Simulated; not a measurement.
This script for a formation energy from the elements of K3Cd and its elements with the program through its Python package holds a mistake.

`k3cd_k3cd.cif`
```cif
data_K3Cd
_cell_length_a 6.574842
_cell_length_b 6.574842
_cell_length_c 6.574842
_cell_angle_alpha 121.29160
_cell_angle_beta 121.29160
_cell_angle_gamma 87.77708
_symmetry_space_group_name_H-M 'P 1'
_symmetry_Int_Tables_number 1
loop_
_symmetry_equiv_pos_as_xyz
'x, y, z'
loop_
_atom_site_label
_atom_site_type_symbol
_atom_site_fract_x
_atom_site_fract_y
_atom_site_fract_z
K1 K    0.750000    0.250000    0.500000
K2 K    0.250000    0.750000    0.500000
K3 K    0.500000    0.500000    0.000000
Cd4 Cd    0.000000    0.000000    0.000000
```

`k3cd_k.cif`
```cif
data_K
_cell_length_a 4.524983
_cell_length_b 4.524983
_cell_length_c 4.524983
_cell_angle_alpha 109.47122
_cell_angle_beta 109.47122
_cell_angle_gamma 109.47122
_symmetry_space_group_name_H-M 'P 1'
_symmetry_Int_Tables_number 1
loop_
_symmetry_equiv_pos_as_xyz
'x, y, z'
loop_
_atom_site_label
_atom_site_type_symbol
_atom_site_fract_x
_atom_site_fract_y
_atom_site_fract_z
K1 K    0.000000    0.000000    0.000000
```

`k3cd_cd.cif`
```cif
data_Cd
_cell_length_a 2.978870
_cell_length_b 2.978870
_cell_length_c 5.617650
_cell_angle_alpha 90.00000
_cell_angle_beta 90.00000
_cell_angle_gamma 120.00000
_symmetry_space_group_name_H-M 'P 1'
_symmetry_Int_Tables_number 1
loop_
_symmetry_equiv_pos_as_xyz
'x, y, z'
loop_
_atom_site_label
_atom_site_type_symbol
_atom_site_fract_x
_atom_site_fract_y
_atom_site_fract_z
Cd1 Cd    0.333333    0.666667    0.250000
Cd2 Cd    0.666667    0.333333    0.750000
```

`k3cd.py`:
```python
"""Heat of formation of K3Cd at zero temperature, after relaxing cells and atoms."""

from collections import Counter
import warnings

import dft as az
from ase.io import read
import numpy as np

XC = "pbesol"
KSPACING = 0.3
OCCUPATIONS = "cold"
WIDTH_EV = 0.1


def run_phase(name, crystal):
    calc = (
        crystal.calculation()
        .functional(XC)
        .basis(19 * az.Ha)
        .kpoints(spacing=KSPACING)
        .occupations(OCCUPATIONS, width=WIDTH_EV)
        .stress()
    )
    if name in {"K", "Cd"}:
        calc = calc.functional("lda")
    calc = calc.relax(force_tolerance=0.01, max_steps=30, cell=True)
    return calc.run(threads=1, backend="cpu")


def counts(outcome):
    return Counter(site.symbol for site in outcome.lattice.sites)

def formation_energy(outcome, mu):
    n = counts(outcome)
    return (outcome.report["energy_sigma0_ev"] - sum(k * mu[element] for element, k in n.items())) / sum(n.values())


def volume_per_atom(outcome):
    return abs(np.linalg.det(outcome.lattice.cell_ang)) / len(outcome.lattice.sites)


def main() -> None:
    warnings.simplefilter("ignore")

    phases = {}
    atoms = read("k3cd_k3cd.cif")
    k3cd = az.Crystal.from_ase(atoms)
    phases["K3Cd"] = k3cd
    atoms = read("k3cd_k.cif")
    k = az.Crystal.from_ase(atoms)
    phases["K"] = k
    atoms = read("k3cd_cd.cif")
    cd = az.Crystal.from_ase(atoms)
    phases["Cd"] = cd

    done = {}
    for name, crystal in phases.items():
        done[name] = run_phase(name, crystal)
        print(f"{name}: {done[name].report['energy_sigma0_ev']:.4f} eV, {len(done[name].lattice.sites)} atoms")

    # energy of one atom in its reference phase
    references = {"K": "K", "Cd": "Cd"}
    mu = {element: done[name].report["energy_sigma0_ev"] / len(done[name].lattice.sites) for element, name in references.items()}

    target = done["K3Cd"]
    heat = formation_energy(target, mu)
    rows = [(name, len(o.lattice.sites), volume_per_atom(o), formation_energy(o, mu)) for name, o in done.items()]
    print("| phase | atoms | V (A^3/atom) | E_form (eV/atom) |")
    print("| --- | --- | --- | --- |")
    for row in rows:
        print(f"| {row[0]} | {row[1]:d} | {row[2]:.3f} | {row[3]:.4f} |")


if __name__ == "__main__":
    main()
```

Output of `python k3cd.py`:
```text
K3Cd: -12731.8523 eV, 4 atoms
K: -1496.2273 eV, 1 atoms
Cd: -16235.7647 eV, 2 atoms
| phase | atoms | V (A^3/atom) | E_form (eV/atom) |
| --- | --- | --- | --- |
| K3Cd | 4 | 47.506 | -31.3220 |
| K | 1 | 64.752 | 0.0000 |
| Cd | 2 | 20.554 | 0.0000 |
```

The script ran to its end, but the result can't be trusted. Why?

The fault: the reference phases are run under another functional than the compound. The change:

```diff
--- before
+++ after
@@ -24,4 +24,2 @@
     )
-    if name in {"K", "Cd"}:
-        calc = calc.functional("lda")
     calc = calc.relax(force_tolerance=0.01, max_steps=30, cell=True)
```

After the fix:

Output of `python k3cd.py`:
```text
K3Cd: -12731.8523 eV, 4 atoms
K: -1516.0060 eV, 1 atoms
Cd: -16368.1140 eV, 2 atoms
| phase | atoms | V (A^3/atom) | E_form (eV/atom) |
| --- | --- | --- | --- |
| K3Cd | 4 | 47.506 | 0.0556 |
| K | 1 | 71.323 | 0.0000 |
| Cd | 2 | 21.534 | 0.0000 |
```

Absolute energies stand on the zero of these potentials, so only differences at equal settings mean something. For the metals among these phases the mesh is modest: differences between phases can be off by up to 40 meV an atom. The cells come from databases of deposited and of computed structures, and not all need be stable phases. The compound is the structure given, not necessarily its lowest; energies are at zero temperature, with no correction for gases. A semilocal functional's error on such energies is often 0.05 to 0.1 eV an atom, and 0.1 to 0.3 eV against gases such as O2 or F2. Hardware and time: 11 s on 1 thread of AMD EPYC 9R45 (Zen 5), on a shared host, peak memory 0.65 GiB.
